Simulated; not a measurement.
# AlH3: field gradients as cell or settings change, part 4 of 4

More tests of how the quadrupolar parameters of AlH3 respond to changes of cell, atoms or settings. The cell is an entry of the Crystallography Open Database (COD). Its positions were relaxed in an earlier run. Planned: a check of xc_grid; equal xy, yz and zx shear strains of -2 %, ions relaxed; a check of chi_scale with algorithm; z stretched by +3 %, ions relaxed.

DFT, PBE, plane-wave PAW, default files, scalar-relativistic, as far as a step names no other. Earlier steps stand in the parts before.

### 5 Z stretched by +3 %, ions relaxed

File input.yaml:

```yaml
crystal:
  lattice:
    - [5.38062, 0.0, 0.0]
    - [0.0, 7.35553, 0.0]
    - [0.0, 0.0, 5.9483427]
  atoms:
    - { symbol: Al, position: [0.0, 0.0, 0.5] }
    - { symbol: Al, position: [0.5, 0.5, 0.0] }
    - { symbol: Al, position: [0.7889083061, 0.0864860659, 0.0] }
    - { symbol: Al, position: [0.2110916939, 0.9135139341, 0.0] }
    - { symbol: Al, position: [0.2889083061, 0.4135139341, 0.5] }
    - { symbol: Al, position: [0.7110916939, 0.5864860659, 0.5] }
    - { symbol: H, position: [0.0, 0.5, 0.5] }
    - { symbol: H, position: [0.5, 0.0, 0.0] }
    - { symbol: H, position: [0.7965613289, 0.0861128075, 0.2987747659] }
    - { symbol: H, position: [0.2034386711, 0.9138871925, 0.2987747659] }
    - { symbol: H, position: [0.2965613289, 0.4138871925, 0.2012252341] }
    - { symbol: H, position: [0.7034386711, 0.5861128075, 0.2012252341] }
    - { symbol: H, position: [0.2034386711, 0.9138871925, 0.7012252341] }
    - { symbol: H, position: [0.7965613289, 0.0861128075, 0.7012252341] }
    - { symbol: H, position: [0.7034386711, 0.5861128075, 0.7987747659] }
    - { symbol: H, position: [0.2965613289, 0.4138871925, 0.7987747659] }
    - { symbol: H, position: [0.1009119588, 0.1393929536, 0.0] }
    - { symbol: H, position: [0.8990880412, 0.8606070464, 0.0] }
    - { symbol: H, position: [0.6009119588, 0.3606070464, 0.5] }
    - { symbol: H, position: [0.3990880412, 0.6393929536, 0.5] }
    - { symbol: H, position: [0.6787451005, 0.3024986582, 0.0] }
    - { symbol: H, position: [0.3212548995, 0.6975013418, 0.0] }
    - { symbol: H, position: [0.1787451005, 0.1975013418, 0.5] }
    - { symbol: H, position: [0.8212548995, 0.8024986582, 0.5] }
kpoints:
  mp_grid: { grid: [4, 3, 4] }
scf:
  occupations: { method: fermi_dirac, width: 0.02 }
hamiltonian:
  xc: pbe
  pseudopotentials: { kind: paw }
output:
  forces: true
  stress: true
  populations: true
  efg:
    quadrupole_moments_barn: { Al: 0.1466, H: 0.00285783 }
    contact_densities: true
relax:
  f_tol: 0.02
  max_steps: 60
```

Started as:

```
> dft run input.yaml --threads 1 --pin off --max-ram 3072MiB --backend cpu --events-out ev --progress --plain --runs-dir out
```

Log:

```text
Warning: output.stress: scf.convergence.dr2_threshold = 1e-7 eV (the SCF's general default) is looser than the 2.4e-9 eV advised for a printed stress (1e-10 eV for each atom of the cell: 24). What an SCF threshold leaves in a stress goes as its square root, and in the free energy as the threshold itself, and one threshold admits the most on a small cell: of the crystals measured, under no hybrid functional and no lock of the moments, on runs that ended without the residual-converged pass, on stresses that held no estimate of that error, the worst erred by over 100 MPa in a component at 1e-7 eV an atom and by under 5 at 1e-10. Every solve of this run answers to scf.convergence.dr2_threshold, and the tensor of one is reported: a single SCF on the reported geometry and on this run's grids (its basis.xc_grid and basis.ecutrho_ratio typed), with scf.convergence.dr2_threshold at 2.4e-9 eV or tighter, prints it and tightens no other solve. Else set scf.convergence.dr2_threshold to 2.4e-9 eV or tighter. The threshold is an SCF's pass mark: one that does not reach it within its budget of iterations ends unconverged, or closes short of it on a stop that the run arms, and scf.convergence.dr2_threshold's page says what that costs each kind of run
Warning: RAYON_NUM_THREADS=1 ignored (pool sized by the plan → 1); use --threads N
Engine: dft, aarch64-unknown-linux-gnu
Pseudopotentials: kind: paw
Pseudopotential: Al, paw, valence charge 3, recommended cutoff 420 eV (normal), Al.paw
Pseudopotential: H, paw, valence charge 1, recommended cutoff 420 eV (normal), H.paw
Functional definition: PBE
  parameter kappa = 0.804
  parameter beta = 0.06672455060314922
  exchange = pbe_x(kappa = kappa, mu = beta*pi^2/3)
  correlation = pbe_c(beta = beta)
Crystal: 24 atoms, lattice volume = 235.419 Å³
Basis set: ecut = 420 eV, 4583 PW (Γ), exchange–correlation on 72×100×80 points (8 copies of the dense FFT grid, shifted against one another)
Bands: 42, of which v1, the nominal top of the filled ones, is band 18 counted from 1 (17 counted from 0)
Symmetry: 8 space group operations
Space group: Pnnm (ITA 58), of the structure as read, at distance tolerance 6.2e-5 Å
k-points: 18 of 48
Non-local potential: Al, projectors of the file, l = 0: 2, l = 1: 2, l = 2: 1
Non-local potential: H, projectors of the file, l = 0: 2, l = 1: 1
PAW form: soft (Blöchl's): semilocal exchange-correlation on the pseudo side does not see the compensation charge
PAW one-centre angular grid: Al, 110 points (default); XC on 64 Gauss nodes
PAW one-centre angular grid: H, 110 points (default); XC on 64 Gauss nodes
Initial density: superposition of atomic densities (neutral atoms: chi_scale 0, normalization atom), corrected by the library's trained network
Initial wavefunctions: pseudopotential atomic-orbital guess
Functional: x = pbe(κ = 0.804, μ = 0.2195149727645171), c = pbe(β = 0.06672455060314922)
SCF iter   1: F=—  HF=-3510.615103 eV  |F-HF|=—  |Δ(HF+E_count)|=         —  Δρ=2.94e-3  dr2=2.88e-2  ethr=1.77e-3  ⟨swp⟩=6.2  Hψ=3914  notcnv=0  defer=150
preconditioner: auto → Resta (q_TF=auto, 1.995 Å⁻¹)  ε∞=2.8  [insulator: Δε(μ)=3.121 eV  Ē_g=10.929 eV  σ=0.020 eV  W_gap=1.00  n_scr=28 (ndim 8)  ℏωp=14.5 eV  f_vac=0.005  D(μ)=0.00/eV (n_scr^D=0)  ε∞_Penn≈2.8]
SCF iter   2: F=—  HF=-3510.609077 eV  |F-HF|=—  |Δ(HF+E_count)|=   6.03e-3  Δρ=1.27e-3  dr2=5.77e-3  ethr=8.01e-5  ⟨swp⟩=2.2  Hψ=1079  notcnv=0  defer=324
SCF iter   3: F=—  HF=-3510.608084 eV  |F-HF|=—  |Δ(HF+E_count)|=   9.93e-4  Δρ=2.62e-4  dr2=1.47e-4  ethr=1.60e-5  ⟨swp⟩=2.4  Hψ=812  notcnv=0  defer=324
iter 4 did not close the SCF: its close was put off for the readings that it lacked (scf_convergence_deferred on its scf_iter line)
SCF iter   4: F=-3510.608178 eV  HF=-3510.608172 eV  |F-HF|=5.51e-6  |Δ(HF+E_count)|=   8.83e-5  Δρ=4.74e-5  dr2=6.93e-6  ethr=4.08e-7  ⟨swp⟩=2.6  Hψ=766  notcnv=0  defer=324
iter 5 did not close the SCF: its close was put off for the readings that it lacked (scf_convergence_deferred on its scf_iter line)
SCF iter   5: F=-3510.608179 eV  HF=-3510.608178 eV  |F-HF|=4.84e-7  |Δ(HF+E_count)|=   6.28e-6  Δρ=9.86e-6  dr2=4.02e-7  ethr=1.92e-8  ⟨swp⟩=2.4  Hψ=766  notcnv=0  defer=324
SCF iter   6: F=-3510.608179 eV  HF=-3510.608179 eV  |F-HF|=1.32e-8  |Δ(HF+E_count)|=   5.73e-7  Δρ=1.92e-6  dr2=1.11e-8  ethr=1.12e-9  ⟨swp⟩=1.1  Hψ=1584  notcnv=0
SCF 1 converged in 6 iterations: F = -3510.608179 eV  dr2 = 1.11e-8
relax step   1: F+E_penalty+E_count = -3510.60817892 eV  Δ(F+E_penalty+E_count) = +0.000e0 eV  max|allowed force component| = 1.482e-1 eV/Å  Δτ_max = 0.0000 Å  (6 SCF iters, dr2 threshold 1.00e-5 eV, accepted)
[... 10 lines left out ...]
relax step   2: F+E_penalty+E_count = -3510.62933581 eV  Δ(F+E_penalty+E_count) = -2.116e-2 eV  max|allowed force component| = 1.834e-2 eV/Å  Δτ_max = 0.0396 Å  (5 SCF iters, dr2 threshold 1.37e-6 eV, accepted)
[... 6 lines left out ...]
relax step   3: F+E_penalty+E_count = -3510.62933581 eV  Δ(F+E_penalty+E_count) = -2.327e-9 eV  max|allowed force component| = 1.834e-2 eV/Å  Δτ_max = 0.0000 Å  (3 SCF iters, accepted)
NSCF: frozen V_eff on 18 k-points
the band table was solved once a step of the walk had ended and its energy, with any forces and stress, was formed, with the checks that follow a solve (5381 applications of the Hamiltonian). They found nothing against the state; the energy, forces and stress were not computed again (output.eigenvalues in the input reference)
SCF converged after 3 iterations
Free energy (F): -3510.629336 eV
Harris-Foulkes:  -3510.629336 eV  (|F-HF|=9.47e-9)
Internal energy: -3510.629336 eV  (E = F + TS)
E sigma→0 (E₀):  -3510.629336 eV
Fermi energy:    2.022730 eV
--- Per-component energies (eV) ---
  E_band       = -108.843973
  E_kinetic    = 395.414609
  E_local      = -395.457087  (includes V_loc(G=0)·N_el)
  E_nonlocal   = 85.009867
  E_hartree    = 112.840799
  E_xc         = -402.718694
  E_vxc        = -385.770179  (∫ρ·V_xc dr)
  E_paw        = -2813.474576  (= ΣΔE_a)
  E_vpaw       = -33.699452  (= ΣTr[D̂ρ^β])
  E_aug_tail   = -0.023353  (compensation charges beyond the density's cutoff)
  E_ewald      = -492.220900
  E_smearing   = -0.000000  (= −TS)
  E_closure    = 0.000000  (closes the sum)
  Σ components = -3510.629336   (vs F -3510.629336, Δ=0.00e0)
--- Forces (eV/Å), atoms counted from 1 ---
  atom   1  Al     0.00000000     0.00000000     0.00000000
  atom   2  Al     0.00000000     0.00000000     0.00000000
  atom   3  Al     0.00416699    -0.01049708     0.00000000
  atom   4  Al    -0.00416699     0.01049708     0.00000000
  atom   5  Al     0.00416699     0.01049708     0.00000000
  atom   6  Al    -0.00416699    -0.01049708     0.00000000
  atom   7  H      0.00000000     0.00000000     0.00000000
  atom   8  H      0.00000000    -0.00000000     0.00000000
  atom   9  H     -0.01834024     0.00856839     0.00632127
  atom  10  H      0.01834024    -0.00856839     0.00632127
  atom  11  H     -0.01834024    -0.00856839    -0.00632127
  atom  12  H      0.01834024     0.00856839    -0.00632127
  atom  13  H      0.01834024    -0.00856839    -0.00632127
  atom  14  H     -0.01834024     0.00856839    -0.00632127
  atom  15  H      0.01834024     0.00856839     0.00632127
  atom  16  H     -0.01834024    -0.00856839     0.00632127
  atom  17  H      0.00204483    -0.00097516     0.00000000
  atom  18  H     -0.00204483     0.00097516     0.00000000
  atom  19  H      0.00204483     0.00097516     0.00000000
  atom  20  H     -0.00204483    -0.00097516     0.00000000
  atom  21  H     -0.00944243     0.01337050     0.00000000
  atom  22  H      0.00944243    -0.01337050     0.00000000
  atom  23  H     -0.00944243    -0.01337050     0.00000000
  atom  24  H      0.00944243     0.01337050     0.00000000
  max |Σ_I F_I| component: 8.67e-18 eV/Å
--- Stress (GPa, compression-positive) ---
        1.398184       0.000000       0.000000
        0.000000       1.039277       0.000000
        0.000000       0.000000      -2.409142
  P = ⅓ Tr σ = 0.0094 GPa (0.094 kbar)
--- PAW observables at the nuclei: V_zz in 10²¹ V/m², potentials from the cell's mean, atoms counted from 1 ---
  atom   1  Al V_zz =    +0.807648   η = 0.7122   by run symmetry: allowed   C_q = +2.8629 MHz
            electrostatic potential = -1222.125873 V   contact ρ = 10081.673962 e/Å³
  atom   2  Al V_zz =    +0.807648   η = 0.7122   by run symmetry: allowed   C_q = +2.8629 MHz
            electrostatic potential = -1222.125873 V   contact ρ = 10081.673962 e/Å³
  atom   3  Al V_zz =    +1.089341   η = 0.7789   by run symmetry: allowed   C_q = +3.8615 MHz
            electrostatic potential = -1222.435719 V   contact ρ = 10081.425684 e/Å³
  atom   4  Al V_zz =    +1.089341   η = 0.7789   by run symmetry: allowed   C_q = +3.8615 MHz
            electrostatic potential = -1222.435719 V   contact ρ = 10081.425684 e/Å³
  atom   5  Al V_zz =    +1.089341   η = 0.7789   by run symmetry: allowed   C_q = +3.8615 MHz
            electrostatic potential = -1222.435719 V   contact ρ = 10081.425684 e/Å³
  atom   6  Al V_zz =    +1.089341   η = 0.7789   by run symmetry: allowed   C_q = +3.8615 MHz
            electrostatic potential = -1222.435719 V   contact ρ = 10081.425684 e/Å³
  atom   7  H  V_zz =    +1.693684   η = 0.0019   by run symmetry: allowed   C_q = +0.1170 MHz
            electrostatic potential = -37.870238 V   contact ρ = 3.207566 e/Å³
  atom   8  H  V_zz =    +1.693684   η = 0.0019   by run symmetry: allowed   C_q = +0.1170 MHz
            electrostatic potential = -37.870238 V   contact ρ = 3.207566 e/Å³
  atom   9  H  V_zz =    +1.114834   η = 0.2055   by run symmetry: allowed   C_q = +0.0770 MHz
            electrostatic potential = -37.807300 V   contact ρ = 3.054422 e/Å³
  atom  10  H  V_zz =    +1.114834   η = 0.2055   by run symmetry: allowed   C_q = +0.0770 MHz
            electrostatic potential = -37.807300 V   contact ρ = 3.054422 e/Å³
  atom  11  H  V_zz =    +1.114834   η = 0.2055   by run symmetry: allowed   C_q = +0.0770 MHz
            electrostatic potential = -37.807300 V   contact ρ = 3.054422 e/Å³
  atom  12  H  V_zz =    +1.114834   η = 0.2055   by run symmetry: allowed   C_q = +0.0770 MHz
            electrostatic potential = -37.807300 V   contact ρ = 3.054422 e/Å³
  atom  13  H  V_zz =    +1.114834   η = 0.2055   by run symmetry: allowed   C_q = +0.0770 MHz
            electrostatic potential = -37.807300 V   contact ρ = 3.054422 e/Å³
  atom  14  H  V_zz =    +1.114834   η = 0.2055   by run symmetry: allowed   C_q = +0.0770 MHz
            electrostatic potential = -37.807300 V   contact ρ = 3.054422 e/Å³
  atom  15  H  V_zz =    +1.114834   η = 0.2055   by run symmetry: allowed   C_q = +0.0770 MHz
            electrostatic potential = -37.807300 V   contact ρ = 3.054422 e/Å³
  atom  16  H  V_zz =    +1.114834   η = 0.2055   by run symmetry: allowed   C_q = +0.0770 MHz
            electrostatic potential = -37.807300 V   contact ρ = 3.054422 e/Å³
  atom  17  H  V_zz =    -0.616076   η = 0.7884   by run symmetry: allowed   C_q = -0.0426 MHz
            electrostatic potential = -37.826440 V   contact ρ = 3.026008 e/Å³
  atom  18  H  V_zz =    -0.616076   η = 0.7884   by run symmetry: allowed   C_q = -0.0426 MHz
            electrostatic potential = -37.826440 V   contact ρ = 3.026008 e/Å³
  atom  19  H  V_zz =    -0.616076   η = 0.7884   by run symmetry: allowed   C_q = -0.0426 MHz
            electrostatic potential = -37.826440 V   contact ρ = 3.026008 e/Å³
  atom  20  H  V_zz =    -0.616076   η = 0.7884   by run symmetry: allowed   C_q = -0.0426 MHz
            electrostatic potential = -37.826440 V   contact ρ = 3.026008 e/Å³
  atom  21  H  V_zz =    +1.473442   η = 0.0203   by run symmetry: allowed   C_q = +0.1018 MHz
            electrostatic potential = -37.874509 V   contact ρ = 3.125648 e/Å³
  atom  22  H  V_zz =    +1.473442   η = 0.0203   by run symmetry: allowed   C_q = +0.1018 MHz
            electrostatic potential = -37.874509 V   contact ρ = 3.125648 e/Å³
  atom  23  H  V_zz =    +1.473442   η = 0.0203   by run symmetry: allowed   C_q = +0.1018 MHz
            electrostatic potential = -37.874509 V   contact ρ = 3.125648 e/Å³
  atom  24  H  V_zz =    +1.473442   η = 0.0203   by run symmetry: allowed   C_q = +0.1018 MHz
            electrostatic potential = -37.874509 V   contact ρ = 3.125648 e/Å³
--- Band table (eV; the first three rows and the last of 18) ---
  k-point 0: bands = ["-8.1934", "-7.0000", "-5.0319", "-4.6986", "-4.1850", "-3.7132", "-3.4744", "-3.1012", "-2.8206", "-2.7529", "-2.1681", "-2.1235", "-1.2055", "-1.1571", "-1.1419", "-1.0725", "-0.9789", "-0.0776", "3.9358", "3.9537", "4.6544", "5.7677", "5.7678", "6.0124", "6.1212", "6.4830", "7.0115", "8.0698", "8.1330", "8.2637", "8.3205", "8.4561", "8.4865", "9.2177", "9.6947", "9.9254", "10.2641", "10.3166", "10.8370", "10.9100", "11.0015", "11.0395"]
[... 3 lines left out ...]
--- Relaxed structure (3 steps of the walk, 3 accepted, 0 SCFs on fresh bases) ---
  F+E_penalty+E_count = -3510.62933581 eV   max|allowed force component| = 1.834e-2 eV/Å
  atoms:
    - { symbol: Al, position: [-5.331389780424122e-20, -2.4566599834535027e-21, 0.5] }
    - { symbol: Al, position: [0.5, 0.5, -7.290784860028353e-20] }
    - { symbol: Al, position: [0.7893662496890965, 0.08631285228621909, -7.290784860028353e-20] }
    - { symbol: Al, position: [0.21063375031090345, 0.9136871477137811, -7.290784860028353e-20] }
    - { symbol: Al, position: [0.2893662496890966, 0.41368714771378096, 0.5] }
    - { symbol: Al, position: [0.7106337503109035, 0.5863128522862191, 0.5] }
    - { symbol: H, position: [-5.331389780424122e-20, 0.5, 0.5] }
    - { symbol: H, position: [0.5, -2.4566599834535027e-21, -7.290784860028353e-20] }
    - { symbol: H, position: [0.8015817483795797, 0.08401735730828616, 0.29466160673775565] }
    - { symbol: H, position: [0.19841825162042023, 0.9159826426917139, 0.29466160673775565] }
    - { symbol: H, position: [0.3015817483795798, 0.41598264269171387, 0.20533839326224437] }
    - { symbol: H, position: [0.6984182516204203, 0.5840173573082862, 0.20533839326224437] }
    - { symbol: H, position: [0.19841825162042023, 0.9159826426917139, 0.7053383932622445] }
    - { symbol: H, position: [0.8015817483795797, 0.08401735730828616, 0.7053383932622445] }
    - { symbol: H, position: [0.6984182516204203, 0.5840173573082862, 0.7946616067377557] }
    - { symbol: H, position: [0.3015817483795798, 0.41598264269171387, 0.7946616067377557] }
    - { symbol: H, position: [0.10099139893685502, 0.13935906891483943, -7.290784860028353e-20] }
    - { symbol: H, position: [0.8990086010631448, 0.8606409310851607, -7.290784860028353e-20] }
    - { symbol: H, position: [0.600991398936855, 0.36064093108516065, 0.5] }
    - { symbol: H, position: [0.399008601063145, 0.6393590689148395, 0.5] }
    - { symbol: H, position: [0.6786994503410478, 0.302233838599711, -7.290784860028353e-20] }
    - { symbol: H, position: [0.3213005496589522, 0.6977661614002891, -7.290784860028353e-20] }
    - { symbol: H, position: [0.17869945034104778, 0.19776616140028905, 0.5] }
    - { symbol: H, position: [0.8213005496589523, 0.8022338385997111, 0.5] }
--- Löwdin populations: 24 sites ---
  site symbol       q [e]
     0     Al      2.2421
     1     Al      2.2421
     2     Al      2.2761
     3     Al      2.2761
     4     Al      2.2761
     5     Al      2.2761
     6      H      1.2675
     7      H      1.2675
     8      H      1.2183
     9      H      1.2183
    10      H      1.2183
    11      H      1.2183
    12      H      1.2183
    13      H      1.2183
    14      H      1.2183
    15      H      1.2183
    16      H      1.1765
    17      H      1.1765
    18      H      1.1765
    19      H      1.1765
    20      H      1.2509
    21      H      1.2509
    22      H      1.2509
    23      H      1.2509
  spilling = 0.011680 (of n_electrons = 36.000000)
```

It took 30 s on 1 thread of an Arm CPU, shared host; peak memory 0.5 GiB.

Relaxation path:

```csv
step,energy change (eV),largest force component (eV/Å)
1,0.0000,0.148
2,-0.0212,0.018
3,-0.0212,0.018
```

Largest displacement: 0.040 Å (atom 13 and its like, H); mean 0.014 Å.

At the end: gap on the mesh 3.16 eV, largest force 0.021 eV/Å, pressure 0.0 GPa.

Beside the values of step 1 (V_zz in 10²¹ V/m²):

```csv
site,atoms,"V_zz, PBE relaxed","V_zz, changed cell","η, PBE relaxed","η, changed cell"
Al1,"1, 2",0.95,0.81,0.06,0.71
Al3,"3, 4, 5, …",-0.75,1.09,0.70,0.78
H7,"7, 8",1.70,1.69,0.00,0.00
H9,"9, 10, 11, …",1.17,1.11,0.23,0.21
H17,"17, 18, 19, …",-0.61,-0.62,0.80,0.79
H21,"21, 22, 23, …",1.48,1.47,0.02,0.02
```

The sizes of the gradients above 0.15 moved by 3 % in the median, 45 % at the site that moves most (small gradients counted from 0.15; Al3, -0.75 to 1.09), with a change of sign at Al3.

### 6 Spectra that follow from step 5

These are for the changed cell of step 5 (z stretched by +3 %, ions relaxed; gap on the mesh 3.16 eV, largest force 0.021 eV/Å, pressure 0.0 GPa).

²⁷Al (I = 5/2, Q = 146.6 mb) at 7.05 T, Larmor frequency 78.3 MHz. Second-order quadrupolar shifts of the central transition; chemical shifts are not computed, so all sites share one zero.

```csv
site,count,C_Q (MHz),η,ν_Q (MHz),δ_QIS (ppm)
Al1,2,2.86,0.71,0.429,-9.4
Al3,4,3.86,0.78,0.579,-17.6
```

²⁷Al central transition, under fast magic-angle spinning:

kHz, intensity and a bar:
```
     -3.3          0 
     -3.1          3 #
     -3.0          7 ##
     -2.8         12 ###
     -2.7         17 #####
     -2.5         18 #####
     -2.4         19 ######
     -2.2         21 ######
     -2.1         23 #######
     -1.9         26 ########
     -1.8         38 ###########
     -1.6         86 ##########################
     -1.5         80 ########################
     -1.3         90 ###########################
     -1.2         82 ########################
     -1.0         73 ######################
     -0.9        100 ##############################
     -0.7         94 ############################
     -0.6         85 ##########################
     -0.4         66 ####################
     -0.3         56 #################
     -0.1         50 ###############
      0.0         17 #####
      0.2          0
```

### 7 Outcome

What follows sums up all 4 parts.

| quantity | value |
| --- | --- |
| state (step 1) | gap on the mesh 3.27 eV, largest force 0.023 eV/Å, pressure 1.2 GPa |
| V_zz by site, step 1 (10²¹ V/m²) | Al1 0.95, Al3 -0.75, H7 1.70, H9 1.17, H17 -0.61, H21 1.48 |
| largest C_Q in size, step 1 | 3.36 MHz, ²⁷Al at Al1 |
| step 2 (basis.xc_grid = 1) against step 1 | less than 0.1 % at any site |
| step 3 (equal xy, yz and zx shear strains of -2 %, ions relaxed) against step 1 | 1.7 % in the median, 21 % at the site that moves most (small gradients counted from 0.15; Al1, 0.95 to 1.15), with a change of sign at Al3 |
| step 4 (scf.initial_density.chi_scale = 0.1, scf.algorithm = direct_min) against step 1 | less than 0.1 % at any site |
| step 5 (z stretched by +3 %, ions relaxed) against step 1 | 3 % in the median, 45 % at the site that moves most (small gradients counted from 0.15; Al3, -0.75 to 1.09), with a change of sign at Al3 |

What this shows: The largest gradient sits at H7 (2 Al at 1.68 Å, angle 180°). Against step 1, step 3 (equal xy, yz and zx shear strains of -2 %, ions relaxed) moves the gradients by up to 21 % in size at the worst site (1.7 % in the median). Against step 1, step 5 (z stretched by +3 %, ions relaxed) moves the gradients by up to 45 % in size at the worst site (3 % in the median). For step 5: at 7.05 T the ²⁷Al line of the largest coupling listed spans about 3.1 kHz under magic-angle spinning and 10 kHz static, from the quadrupolar part alone (no shift anisotropy).

The gaps are Kohn-Sham values of a semilocal functional, not quasiparticle or optical gaps. Such gaps usually fall short of the measured ones.
